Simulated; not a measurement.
Crystal: HfB.

```
Hf B
1.0
     0.00000    2.31000    2.31000
     2.31000    0.00000    2.31000
     2.31000    2.31000    0.00000
Hf B
1 1
Direct
  0.50000 0.50000 0.50000
  0.00000 0.00000 0.00000
```

- Program: an electronic-structure code
- Task: relaxation of cell and atoms
- Functional: BLYP
- Potentials or basis: built-in PAW
- Cutoff: 420 eV (not typed: the program's choice for these potentials)
- k mesh: 10 × 10 × 10
- Occupations: fermi-dirac, width 0.05 eV
- Spin: no spin polarisation

At the start: volume 12.33 Å³/atom.

Task: How do energy, volume and symmetry change on relaxing?

Result: It ends after 7 steps and the volume is 14.59 Å³/atom (+18.4 %); space group Fm-3m (No. 225, to 0.05 Å).

The path:
```
step  energy change (eV)  largest force (eV/Å)  volume (Å³)
   1              0.0000                0.0000        24.65
   2             -0.4341                0.0000        28.35
   3             -0.4447                0.0000        28.99
   4             -0.4450                0.0000        29.15
   5             -0.4504                0.0000        29.15
   6             -0.4504                0.0000        29.19
   7             -0.4504                0.0000        29.19
```

Final structure:
```
Hf B
1.0
     0.00000    2.44368    2.44368
     2.44368    0.00000    2.44368
     2.44368    2.44368    0.00000
Hf B
1 1
Direct
  0.50000 0.50000 0.50000
  0.00000 0.00000 0.00000
```

Caveat: the volume moved by over 15 %; the plane-wave basis is chosen anew once the cell has moved, so the energies of steps on either side of that aren't comparable; the PAW data sets come from PBE, with cores solved anew for the run's functional, which leaves a small shift of forces and pressure.

Cost: the BLYP cell relaxation behind this (2 atoms in its input) took 5.5 s of wall time on 2 threads of Arm Neoverse V2, with a peak memory of 0.32 GiB. Command: `dft run input.yaml --threads 2 --pin off --max-ram 5632MiB --backend cpu --events-out ev --progress --plain --runs-dir out`. The host was shared, and the program was a development build.
